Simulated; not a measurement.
# Gd (Fm-3m): magnetic orders compared

Aim: at the geometry relaxed with parallel moments, start Gd (Fm-3m) in several magnetic orders and compare their energies.

Computed with an electronic-structure code (DFT PBE+U (U_eff = 6 eV on Gd 4f), scalar-relativistic, plane waves, PAW, unless a step's input says otherwise).

### 1 Starting point

The structure is cubic, space group Fm-3m (No. 225). The conventional cell has a = 5.182 Å, b = 5.182 Å, c = 5.182 Å, α = 90.00°, β = 90.00°, γ = 90.00°. Around Gd (site symmetry m-3m) lie 12 Gd at 3.66 Å.

As a file:

```xyz
1
Lattice="0.0000 2.5911 2.5911 2.5911 0.0000 2.5911 2.5911 2.5911 0.0000" Properties=species:S:1:pos:R:3 pbc="T T T"
Gd    0.0000    0.0000    0.0000
```

An earlier run at PBE+U (U_eff = 6 eV on Gd 4f) left this cell at 34.792 Å³/atom and -0.03 GPa (6×6×6 mesh).

### 2 Ferromagnetic, larger cell

Input file input.yaml:

```yaml
crystal:
  lattice:
    - [0.0, 2.5910840032, -2.5910840032]
    - [0.0, 2.5910840032, 2.5910840032]
    - [5.1821680064, 0.0, 0.0]
  atoms:
    - { symbol: Gd, position: [0.0, 0.0, 0.0], spin: 7.0 }
    - { symbol: Gd, position: [0.5, 0.5, 0.5], spin: 7.0 }
basis:
  ecutwfc: 300
  ecutrho_ratio: 4
kpoints:
  mp_grid: { grid: [4, 4, 4] }
hamiltonian:
  xc: pbe
  hubbard: { sites: [{ species: Gd, l: f, u_eff: 6.0 }] }
scf:
  occupations: { method: gaussian, width: 0.05 }
output:
  forces: true
  stress: true
  eigenvalues: true
  populations: true
  hubbard: { sites: [{ species: Gd, l: f }] }
magnetization:
  spin_polarized: true
```

Launch:

```
> dft run input.yaml --threads 1 --pin off --max-ram 2560MiB --backend cpu --events-out ev --progress --plain --runs-dir out
```

Output:

```text
Warning: basis.ecutwfc = 300 eV is below the records' recommended 420 eV, and the density's cutoff is lower with it unless basis.ecutrho_ratio is high enough to keep the records' density cutoff: compare with a run at a higher cutoff
Warning: basis.ecutrho_ratio = 4 (ecutrho = 1200 eV) is below the records' recommended 1680 eV
Warning: RAYON_NUM_THREADS=1 ignored (pool sized by the plan → 1); use --threads N
Gd: projections on atomic orbitals take those of the free atom [Kr 4d10] 4f7 5s2 5p6 5d1 6s2, of charge +0.00 (hamiltonian.pseudopotentials.projection_atoms); the dataset's partial waves leave at most 2.5e-4 of an orbital's norm unspanned inside its sphere
Engine: dft, x86_64-unknown-linux-gnu
Pseudopotentials: kind: paw
Pseudopotential: Gd, paw, valence charge 18, recommended cutoff 420 eV (normal), Gd.paw
Functional definition: PBE
  parameter kappa = 0.804
  parameter beta = 0.06672455060314922
  exchange = pbe_x(kappa = kappa, mu = beta*pi^2/3)
  correlation = pbe_c(beta = beta)
Crystal: 2 atoms, lattice volume = 69.583 Å³
Basis set: ecut = 300 eV, 823 PW (Γ), exchange–correlation on 48×48×60 points (8 copies of the dense FFT grid, shifted against one another)
Bands: 30, of which v1, the nominal top of the filled ones, is band 18 counted from 1 (17 counted from 0)
Symmetry: 32 space group operations
Space group: Fm-3m (ITA 225), of the structure as read, at distance tolerance 4.1e-5 Å
Magnetic group: BNS 225.116 (UNI 1618), of the structure as read, at distance tolerance 4.1e-5 Å
k-points: 18 of 64
Non-local potential: Gd, projectors of the file, l = 0: 3, l = 1: 2, l = 2: 2, l = 3: 3
PAW form: soft (Blöchl's): semilocal exchange-correlation on the pseudo side does not see the compensation charge
PAW one-centre angular grid: Gd, 590 points (default); XC on 64 Gauss nodes
Initial density: superposition of atomic densities (chi_scale 0.1, normalization cell)
Starting moments: Σ|m| = 14 μB on 2 of 2 sites
Initial wavefunctions: pseudopotential atomic-orbital guess
Functional: x = pbe(κ = 0.804, μ = 0.2195149727645171), c = pbe(β = 0.06672455060314922)
SCF iter   1: F=—  HF=-18661.416245 eV  |F-HF|=—  |Δ(HF+E_count)|=         —  Δρ=5.17e-2 (↑1.19e-2 ↓5.17e-2)  dr2=1.18e0  dr2_m=6.10e-1  M=14.702 μB ∫|m|=14.702 μB  β_m=0.30  ethr=3.10e-3  ⟨swp⟩=4.4  Hψ=3576  notcnv=0
Mixer restart at iter 1: flushing history
preconditioner: auto → Kerker (q_TF=auto, 2.445 Å⁻¹)  [metal: Δε(μ)=0.010 eV  Ē_g=13.740 eV  σ=0.050 eV  W_gap=0.11  n_scr=20 (ndim 8)  ℏωp=25.2 eV  f_vac=0.000  D(μ)=11.63/eV (n_scr^D=204)]
spin=Collinear: Kerker preconditioning applied to the charge; magnetization (m = ρ↑ − ρ↓) channel mixes plain (no charge-response kernel on spin).
SCF iter   2: F=—  HF=-18662.172538 eV  |F-HF|=—  |Δ(HF+E_count)|=   7.56e-1  Δρ=4.18e-2 (↑1.42e-2 ↓4.18e-2)  dr2=6.39e-1  dr2_m=4.74e-1  M=15.047 μB ∫|m|=15.047 μB  β_m=0.52  ethr=3.10e-3  ⟨swp⟩=2.0  Hψ=2055  notcnv=0  defer=36
SCF iter   3: F=—  HF=-18663.689642 eV  |F-HF|=—  |Δ(HF+E_count)|=    1.52e0  Δρ=8.27e-3 (↑4.45e-3 ↓8.27e-3)  dr2=1.12e-1  dr2_m=7.70e-3  M=15.675 μB ∫|m|=15.675 μB  β_m=0.57  ethr=1.78e-3  ⟨swp⟩=3.0  Hψ=2332  notcnv=0  defer=38
SCF iter   4: F=—  HF=-18663.653442 eV  |F-HF|=—  |Δ(HF+E_count)|=   3.62e-2  Δρ=3.64e-3 (↑2.54e-3 ↓3.64e-3)  dr2=1.03e-2  dr2_m=4.14e-3  M=15.722 μB ∫|m|=15.722 μB  β_m=0.79  ethr=3.10e-4  ⟨swp⟩=3.2  Hψ=2544  notcnv=0  defer=37
SCF iter   5: F=—  HF=-18663.674612 eV  |F-HF|=—  |Δ(HF+E_count)|=   2.12e-2  Δρ=2.60e-3 (↑1.32e-3 ↓2.60e-3)  dr2=5.91e-3  dr2_m=1.79e-3  M=15.714 μB ∫|m|=15.714 μB  β_m=0.78  ethr=2.85e-5  ⟨swp⟩=2.0  Hψ=1945  notcnv=0  defer=37
SCF iter   6: F=—  HF=-18663.678597 eV  |F-HF|=—  |Δ(HF+E_count)|=   3.99e-3  Δρ=6.71e-4 (↑3.62e-4 ↓6.71e-4)  dr2=3.89e-4  dr2_m=1.27e-4  M=15.722 μB ∫|m|=15.722 μB  β_m=0.89  ethr=1.64e-5  ⟨swp⟩=2.2  Hψ=2040  notcnv=0  defer=37
SCF iter   7: F=—  HF=-18663.679178 eV  |F-HF|=—  |Δ(HF+E_count)|=   5.81e-4  Δρ=7.97e-5 (↑4.89e-5 ↓7.97e-5)  dr2=1.61e-5  dr2_m=3.02e-7  M=15.725 μB ∫|m|=15.725 μB  β_m=0.95  ethr=1.08e-6  ⟨swp⟩=2.1  Hψ=1745  notcnv=0  defer=34
SCF iter   8: F=—  HF=-18663.679181 eV  |F-HF|=—  |Δ(HF+E_count)|=   2.85e-6  Δρ=1.92e-5 (↑1.92e-5 ↓1.65e-5)  dr2=5.95e-7  dr2_m=9.92e-8  M=15.725 μB ∫|m|=15.725 μB  β_m=0.97  ethr=4.48e-8  ⟨swp⟩=2.5  Hψ=1338  notcnv=0  defer=34
SCF iter   9: F=—  HF=-18663.679181 eV  |F-HF|=—  |Δ(HF+E_count)|=   1.15e-7  Δρ=1.61e-5 (↑9.19e-6 ↓1.61e-5)  dr2=1.63e-7  dr2_m=7.10e-8  M=15.725 μB ∫|m|=15.725 μB  β_m=0.99  ethr=1.65e-9  ⟨swp⟩=2.2  Hψ=1579  notcnv=0  defer=34
SCF iter  10: F=—  HF=-18663.679181 eV  |F-HF|=—  |Δ(HF+E_count)|=   3.33e-7  Δρ=8.72e-7 (↑7.03e-7 ↓8.72e-7)  dr2=1.57e-9  dr2_m=7.95e-11  M=15.725 μB ∫|m|=15.725 μB  β_m=0.99  ethr=4.52e-10  ⟨swp⟩=2.3  Hψ=1696  notcnv=0  defer=34
SCF iter  11: F=-18663.679181 eV  HF=-18663.679181 eV  |F-HF|=2.18e-11  |Δ(HF+E_count)|=  3.97e-10  Δρ=2.37e-7 (↑1.70e-7 ↓2.37e-7)  dr2=1.36e-10  dr2_m=3.06e-12  M=15.725 μB ∫|m|=15.725 μB  ethr=4.35e-12  ⟨swp⟩=4.4  Hψ=3440  notcnv=0
SCF 1 converged in 11 iterations: F = -18663.679181 eV  dr2 = 1.36e-10
SCF converged after 11 iterations
Magnetization: 15.7251 μB (25.8625 up, 10.1375 down)
Absolute magnetization: 15.7251 μB (∫|ρ↑−ρ↓|, with the PAW one-centre terms)
Spin contamination: 0.0126 ħ² per cell (⟨S²⟩ above its minimum at these occupations)
Per-site moments (μB) at R_I (Å): [(7.546722029224994, 1.5115427821615326), (7.546722029224997, 1.5115427821615326)]
Free energy (F): -18663.679181 eV
Harris-Foulkes:  -18663.679181 eV  (|F-HF|=2.18e-11)
Internal energy: -18663.676946 eV  (E = F + TS)
E sigma→0 (E₀):  -18663.678063 eV
Entropy (-TS):   -0.002235 eV (-1.118 meV/atom)
Fermi energy:    11.693657 eV
--- Per-component energies (eV) ---
  E_band       = -147.874988
  E_kinetic    = 806.811392
  E_local      = -4341.014768  (includes V_loc(G=0)·N_el)
  E_nonlocal   = 580.476690
  E_hartree    = 1787.313494
  E_xc         = -466.933770
  E_vxc        = -506.194321  (∫ρ·V_xc dr)
  E_hubbard    = 0.044858  (on-site DFT+U / exact-exchange correction)
  E_vhub       = -41.916446  (the Hubbard potential's part of the band-sum identity)
  E_paw        = -12902.641850  (= ΣΔE_a)
  E_vpaw       = -220.664952  (= ΣTr[D̂ρ^β])
  E_aug_tail   = 0.000000  (compensation charges beyond the density's cutoff)
  E_ewald      = -4127.732993
  E_smearing   = -0.002235  (= −TS)
  E_closure    = 0.000000  (closes the sum)
  Σ components = -18663.679181   (vs F -18663.679181, Δ=0.00e0)
--- Forces (eV/Å), atoms counted from 1 ---
  atom   1  Gd     0.00000000    -0.00000000     0.00000000
  atom   2  Gd    -0.00000000    -0.00000000    -0.00000000
  max |Σ_I F_I| component: 9.71e-30 eV/Å
--- Stress (GPa, compression-positive) ---
       -1.231111      -0.000000       0.000000
       -0.000000      -0.383152      -0.000000
        0.000000       0.000000      -0.383152
  P = ⅓ Tr σ = -0.6658 GPa (-6.658 kbar)
--- Band table (eV; the first three rows and the last of 36) ---
  k-point 0 ↑: bands = ["-34.1237", "-34.0597", "-11.6891", "-11.3557", "-11.3557", "-11.1472", "-11.1472", "-11.1469", "2.9225", "2.9594", "2.9672", "2.9689", "2.9689", "2.9801", "2.9801", "2.9942", "3.0226", "3.0328", "3.0328", "3.0534", "3.0548", "3.0548", "6.5141", "9.4329", "10.0565", "12.7220", "12.7230", "12.7230", "13.5343", "14.8823"]
  k-point 1 ↑: bands = ["-34.1143", "-34.0693", "-11.6169", "-11.3266", "-11.3266", "-11.2328", "-11.1780", "-11.1780", "2.9286", "2.9663", "2.9747", "2.9747", "2.9800", "2.9800", "2.9844", "2.9921", "2.9966", "3.0042", "3.0042", "3.0473", "3.0473", "3.0525", "7.0331", "9.3573", "10.3397", "12.1569", "12.7412", "13.0483", "13.0483", "14.1820"]
  k-point 2 ↑: bands = ["-34.0918", "-34.0918", "-11.4319", "-11.4319", "-11.2524", "-11.2524", "-11.2524", "-11.2524", "2.9615", "2.9615", "2.9814", "2.9814", "2.9887", "2.9887", "2.9887", "2.9887", "3.0099", "3.0099", "3.0179", "3.0179", "3.0179", "3.0179", "8.3360", "8.3360", "11.1275", "11.1275", "12.8953", "12.8953", "14.0056", "14.0056"]
  k-point 17 ↓: bands = ["-30.7580", "-30.7580", "-9.0753", "-9.0753", "-9.0753", "-9.0753", "-8.8965", "-8.8965", "11.2369", "11.2369", "12.5934", "12.5934", "12.5934", "12.5934", "13.8398", "13.8398", "14.2856", "14.2856", "14.2856", "14.2856", "14.4042", "14.4042", "14.4206", "14.4206", "14.4253", "14.4253", "14.4253", "14.4253", "15.2528", "15.2528"]
Occupation matrices written to <dir>
--- Löwdin populations: 2 sites ---
  site symbol       q [e]    m [muB]
     0     Gd     17.9488     7.8352
     1     Gd     17.9488     7.8352
  spilling = 0.002847 (of n_electrons = 36.000000)
--- Occupation matrices: 2 shells (run DFT+U table (all-electron-ortho-atomic); ε = 4.61e-6) ---
  Gd0 f_4F: site group Oh (m-3m); on the run's cell D4h (4/mmm)
  Gd0 f_4F up     Tr n = 6.9968  λ = 0.999 0.999 0.999 1.000 1.000 1.000 1.000  [xz2 0.63 (T2u 1.00) T2u(1.00)/B1u(1.00) | 2× z(x2-y2) 0.50 (T2u 0.99) T2u(0.99)/Eu(1.00) | 2× z3 0.50 (T1u 0.99) T1u(0.99)/Eu(1.00) | x(x2-3y2) 0.63 (T1u 1.00) T1u(1.00)/A2u(1.00) | xyz 1.00 (A2u 1.00) A2u(1.00)/B2u(1.00)]
  Gd0 f_4F dn     Tr n = 0.0043  λ = 0.000 0.000 0.000 0.001 0.001 0.001 0.001  [xyz 1.00 (A2u 1.00) A2u(1.00)/B2u(1.00) | 2× z(x2-y2) 0.48 (T2u 0.96) T2u(0.96)/Eu(1.00) | xz2 0.63 (T2u 1.00) T2u(1.00)/B1u(1.00) | x(x2-3y2) 0.63 (T1u 1.00) T1u(1.00)/A2u(1.00) | 2× z3 0.48 (T1u 0.96) T1u(0.96)/Eu(1.00)]
  Gd1 f_4F: site group Oh (m-3m); on the run's cell D4h (4/mmm)
  Gd1 f_4F up     Tr n = 6.9968  λ = 0.999 0.999 0.999 1.000 1.000 1.000 1.000  [xz2 0.62 (T2u 1.00) T2u(1.00)/B1u(1.00) | 2× z(x2-y2) 0.50 (T2u 0.99) T2u(0.99)/Eu(1.00) | 2× z3 0.50 (T1u 0.99) T1u(0.99)/Eu(1.00) | x(x2-3y2) 0.62 (T1u 1.00) T1u(1.00)/A2u(1.00) | xyz 1.00 (A2u 1.00) A2u(1.00)/B2u(1.00)]
  Gd1 f_4F dn     Tr n = 0.0043  λ = 0.000 0.000 0.000 0.001 0.001 0.001 0.001  [xyz 1.00 (A2u 1.00) A2u(1.00)/B2u(1.00) | 2× z(x2-y2) 0.48 (T2u 0.96) T2u(0.96)/Eu(1.00) | xz2 0.63 (T2u 1.00) T2u(1.00)/B1u(1.00) | x(x2-3y2) 0.63 (T1u 1.00) T1u(1.00)/A2u(1.00) | 2× z3 0.48 (T1u 0.96) T1u(0.96)/Eu(1.00)]
  Tr n, λ and their labels are of the run-group-symmetrised matrices; stabiliser: 32 of 64 elements of G0×{1,Θ} (closed), max defect 3.1e-15 at τ = 9.8e-7
```

Run time: 3.8 s. Hardware: 1 thread of Intel Xeon Platinum 8488C (Sapphire Rapids), shared host; peak memory 0.47 GiB.

Read off: volume 34.792 Å³/atom, pressure -0.67 GPa, a metal on this mesh, moments in the atoms' spheres Gd 7.55 μB.

### 3 Antiferromagnetic, propagation vector (1, 0, 0)

input.yaml, as its differences from that of step 2:

```diff
@@ -7,3 +7,3 @@
     - { symbol: Gd, position: [0.0, 0.0, 0.0], spin: 7.0 }
-    - { symbol: Gd, position: [0.5, 0.5, 0.5], spin: 7.0 }
+    - { symbol: Gd, position: [0.5, 0.5, 0.5], spin: -7.0 }
 basis:
```

Launch:

```
> dft run input.yaml --threads 1 --pin off --max-ram 2560MiB --backend cpu --events-out ev --progress --plain --runs-dir out
```

Output:

```text
Warning: basis.ecutwfc = 300 eV is below the records' recommended 420 eV, and the density's cutoff is lower with it unless basis.ecutrho_ratio is high enough to keep the records' density cutoff: compare with a run at a higher cutoff
Warning: basis.ecutrho_ratio = 4 (ecutrho = 1200 eV) is below the records' recommended 1680 eV
Warning: RAYON_NUM_THREADS=1 ignored (pool sized by the plan → 1); use --threads N
Gd: projections on atomic orbitals take those of the free atom [Kr 4d10] 4f7 5s2 5p6 5d1 6s2, of charge +0.00 (hamiltonian.pseudopotentials.projection_atoms); the dataset's partial waves leave at most 2.5e-4 of an orbital's norm unspanned inside its sphere
Engine: dft, x86_64-unknown-linux-gnu
Pseudopotentials: kind: paw
Pseudopotential: Gd, paw, valence charge 18, recommended cutoff 420 eV (normal), Gd.paw
Functional definition: PBE
  parameter kappa = 0.804
  parameter beta = 0.06672455060314922
  exchange = pbe_x(kappa = kappa, mu = beta*pi^2/3)
  correlation = pbe_c(beta = beta)
Crystal: 2 atoms, lattice volume = 69.583 Å³
Basis set: ecut = 300 eV, 823 PW (Γ), exchange–correlation on 48×48×60 points (8 copies of the dense FFT grid, shifted against one another)
Bands: 30, of which v1, the nominal top of the filled ones, is band 18 counted from 1 (17 counted from 0)
Symmetry: 16 space group operations
Space group: P4/mmm (ITA 123), of the structure as read, at distance tolerance 4.1e-5 Å
Magnetic group: BNS 123.350 (UNI 1010), of the structure as read, at distance tolerance 4.1e-5 Å
k-points: 18 of 64
Non-local potential: Gd, projectors of the file, l = 0: 3, l = 1: 2, l = 2: 2, l = 3: 3
PAW form: soft (Blöchl's): semilocal exchange-correlation on the pseudo side does not see the compensation charge
PAW one-centre angular grid: Gd, 590 points (default); XC on 64 Gauss nodes
Initial density: superposition of atomic densities (chi_scale 0.1, normalization cell)
Starting moments: Σ|m| = 14 μB on 2 of 2 sites
Starting magnetic order: antiferromagnet; a translation exchanges its spin sublattices: spin-degenerate at every k-point
Initial wavefunctions: pseudopotential atomic-orbital guess
Functional: x = pbe(κ = 0.804, μ = 0.2195149727645171), c = pbe(β = 0.06672455060314922)
SCF iter   1: F=—  HF=-18661.471783 eV  |F-HF|=—  |Δ(HF+E_count)|=         —  Δρ=3.78e-2 (↑3.78e-2 ↓3.78e-2)  dr2=1.20e0  dr2_m=6.23e-1  M=0.000 μB ∫|m|=14.520 μB  β_m=0.30  ethr=3.10e-3  ⟨swp⟩=3.9  Hψ=1836  notcnv=0  defer=3
Mixer restart at iter 1: flushing history
preconditioner: auto → Kerker (q_TF=auto, 2.445 Å⁻¹)  [metal: Δε(μ)=0.044 eV  Ē_g=13.831 eV  σ=0.050 eV  W_gap=0.45  n_scr=20 (ndim 8)  ℏωp=25.2 eV  f_vac=0.000  D(μ)=4.08/eV (n_scr^D=36)]
spin=Collinear: Kerker preconditioning applied to the charge; magnetization (m = ρ↑ − ρ↓) channel mixes plain (no charge-response kernel on spin).
SCF iter   2: F=—  HF=-18662.270118 eV  |F-HF|=—  |Δ(HF+E_count)|=   7.98e-1  Δρ=3.03e-2 (↑3.03e-2 ↓3.03e-2)  dr2=6.28e-1  dr2_m=4.47e-1  M=0.000 μB ∫|m|=14.625 μB  β_m=0.59  ethr=3.10e-3  ⟨swp⟩=2.0  Hψ=966  notcnv=0  defer=109
SCF iter   3: F=—  HF=-18663.636715 eV  |F-HF|=—  |Δ(HF+E_count)|=    1.37e0  Δρ=5.56e-3 (↑5.56e-3 ↓5.56e-3)  dr2=9.86e-2  dr2_m=1.53e-3  M=0.000 μB ∫|m|=14.832 μB  β_m=0.59  ethr=1.74e-3  ⟨swp⟩=2.9  Hψ=1094  notcnv=0  defer=113
SCF iter   4: F=—  HF=-18663.600485 eV  |F-HF|=—  |Δ(HF+E_count)|=   3.62e-2  Δρ=2.16e-3 (↑2.16e-3 ↓2.16e-3)  dr2=7.38e-3  dr2_m=1.69e-3  M=0.000 μB ∫|m|=14.870 μB  β_m=0.80  ethr=2.74e-4  ⟨swp⟩=3.3  Hψ=1250  notcnv=0  defer=100
SCF iter   5: F=—  HF=-18663.607779 eV  |F-HF|=—  |Δ(HF+E_count)|=   7.29e-3  Δρ=1.44e-3 (↑1.44e-3 ↓1.44e-3)  dr2=2.96e-3  dr2_m=8.78e-4  M=0.000 μB ∫|m|=14.875 μB  β_m=0.82  ethr=2.05e-5  ⟨swp⟩=2.0  Hψ=949  notcnv=0  defer=100
SCF iter   6: F=—  HF=-18663.610846 eV  |F-HF|=—  |Δ(HF+E_count)|=   3.07e-3  Δρ=1.87e-4 (↑1.87e-4 ↓1.87e-4)  dr2=7.00e-5  dr2_m=1.34e-6  M=0.000 μB ∫|m|=14.888 μB  β_m=0.89  ethr=8.22e-6  ⟨swp⟩=2.2  Hψ=977  notcnv=0  defer=100
SCF iter   7: F=—  HF=-18663.610838 eV  |F-HF|=—  |Δ(HF+E_count)|=   8.17e-6  Δρ=4.83e-5 (↑4.83e-5 ↓4.83e-5)  dr2=5.16e-6  dr2_m=5.12e-7  M=0.000 μB ∫|m|=14.889 μB  β_m=0.95  ethr=1.95e-7  ⟨swp⟩=2.7  Hψ=858  notcnv=0  defer=100
SCF iter   8: F=—  HF=-18663.610840 eV  |F-HF|=—  |Δ(HF+E_count)|=   1.58e-6  Δρ=7.81e-6 (↑7.81e-6 ↓7.81e-6)  dr2=2.16e-7  dr2_m=4.30e-9  M=0.000 μB ∫|m|=14.889 μB  β_m=0.97  ethr=1.43e-8  ⟨swp⟩=2.0  Hψ=860  notcnv=0  defer=100
SCF iter   9: F=-18663.610840 eV  HF=-18663.610840 eV  |F-HF|=1.23e-9  |Δ(HF+E_count)|=   1.05e-8  Δρ=2.51e-6 (↑2.51e-6 ↓2.51e-6)  dr2=2.09e-8  dr2_m=6.26e-11  M=0.000 μB ∫|m|=14.889 μB  ethr=2.78e-10  ⟨swp⟩=8.6  Hψ=2383  notcnv=0
SCF 1 converged in 9 iterations: F = -18663.610840 eV  dr2 = 2.09e-8
SCF converged after 9 iterations
Magnetization: 0.0000 μB (18.0000 up, 18.0000 down)
Absolute magnetization: 14.8892 μB (∫|ρ↑−ρ↓|, with the PAW one-centre terms)
Spin contamination: 7.2395 ħ² per cell (⟨S²⟩ above its minimum at these occupations)
Per-site moments (μB) at R_I (Å): [(7.319649161042751, 1.5115427821615326), (-7.319649161042751, 1.5115427821615326)]
Free energy (F): -18663.610840 eV
Harris-Foulkes:  -18663.610840 eV  (|F-HF|=1.23e-9)
Internal energy: -18663.607515 eV  (E = F + TS)
E sigma→0 (E₀):  -18663.609177 eV
Entropy (-TS):   -0.003324 eV (-1.662 meV/atom)
Fermi energy:    11.633068 eV
--- Per-component energies (eV) ---
  E_band       = -147.394969
  E_kinetic    = 805.833447
  E_local      = -4341.212846  (includes V_loc(G=0)·N_el)
  E_nonlocal   = 581.134595
  E_hartree    = 1787.472192
  E_xc         = -466.434987
  E_vxc        = -505.535558  (∫ρ·V_xc dr)
  E_hubbard    = 0.074136  (on-site DFT+U / exact-exchange correction)
  E_vhub       = -41.884622  (the Hubbard potential's part of the band-sum identity)
  E_paw        = -12902.741060  (= ΣΔE_a)
  E_vpaw       = -220.670949  (= ΣTr[D̂ρ^β])
  E_aug_tail   = 0.000000  (compensation charges beyond the density's cutoff)
  E_ewald      = -4127.732993
  E_smearing   = -0.003324  (= −TS)
  E_closure    = 0.000000  (closes the sum)
  Σ components = -18663.610840   (vs F -18663.610840, Δ=0.00e0)
--- Forces (eV/Å), atoms counted from 1 ---
  atom   1  Gd     0.00000000     0.00000000    -0.00000000
  atom   2  Gd     0.00000000     0.00000000     0.00000000
  max |Σ_I F_I| component: 4.93e-32 eV/Å
--- Stress (GPa, compression-positive) ---
       -0.137921      -0.000000       0.000000
       -0.000000      -2.045754       0.000000
        0.000000       0.000000      -2.045754
  P = ⅓ Tr σ = -1.4098 GPa (-14.098 kbar)
--- Band table (eV; the first three rows and the last of 36) ---
  k-point 0 ↑: bands = ["-34.0578", "-30.8327", "-11.3934", "-11.2257", "-11.2257", "-8.9752", "-8.7813", "-8.7813", "3.0069", "3.0074", "3.0166", "3.0166", "3.0350", "3.0424", "3.0424", "6.9655", "9.7986", "10.5424", "13.2728", "13.2728", "13.4576", "13.9127", "14.2193", "14.3115", "14.3115", "14.3580", "14.3596", "14.3596", "14.5403", "15.2821"]
[... 3 lines left out ...]
Occupation matrices written to <dir>
--- Löwdin populations: 2 sites ---
  site symbol       q [e]    m [muB]
     0     Gd     17.9573     7.5032
     1     Gd     17.9573    -7.5032
  spilling = 0.002372 (of n_electrons = 36.000000)
--- Occupation matrices: 2 shells (run DFT+U table (all-electron-ortho-atomic); ε = 3.41e-4) ---
  Gd0 f_4F: site group Oh (m-3m); on the run's cell D4h (4/mmm)
  Gd0 f_4F up     Tr n = 6.9966  λ = 0.999 0.999 0.999 0.999 1.000 1.000 1.000  [7× z3 0.14 (T1u 0.43) T1u(0.43)/Eu(0.57)]
  Gd0 f_4F dn     Tr n = 0.0089  λ = 0.001 0.001 0.001 0.001 0.001 0.002 0.003  [3× z(x2-y2) 0.33 (T2u 1.00) T2u(1.00)/Eu(0.67) | 2× z3 0.50 (T1u 1.00) T1u(1.00)/Eu(1.00) | x(x2-3y2) 0.63 (T1u 1.00) T1u(1.00)/A2u(1.00) | xyz 1.00 (A2u 1.00) A2u(1.00)/B2u(1.00)]
  Gd1 f_4F: site group Oh (m-3m); on the run's cell D4h (4/mmm)
  Gd1 f_4F up     Tr n = 0.0089  λ = 0.001 0.001 0.001 0.001 0.001 0.002 0.003  [3× z(x2-y2) 0.33 (T2u 1.00) T2u(1.00)/Eu(0.67) | 2× z3 0.50 (T1u 1.00) T1u(1.00)/Eu(1.00) | x(x2-3y2) 0.63 (T1u 1.00) T1u(1.00)/A2u(1.00) | xyz 1.00 (A2u 1.00) A2u(1.00)/B2u(1.00)]
  Gd1 f_4F dn     Tr n = 6.9966  λ = 0.999 0.999 0.999 0.999 1.000 1.000 1.000  [7× z3 0.14 (T1u 0.43) T1u(0.43)/Eu(0.57)]
  Tr n, λ and their labels are of the run-group-symmetrised matrices; stabiliser: 32 of 64 elements of G0×{1,Θ} (closed), max defect 3.7e-15 at τ = 7.2e-5
```

Run time: 3.3 s. Hardware: 1 thread of Intel Xeon Platinum 8488C (Sapphire Rapids), shared host; peak memory 0.47 GiB.

In short: volume 34.792 Å³/atom, pressure -1.41 GPa, no gap, moments in the atoms' spheres Gd 7.32, -7.32 μB.

In this order, neighbours among magnetic atoms: 4 of 12 parallel, 6 of 6 parallel (shell by shell, nearest first).

(Part 1 of 3 ends here.)
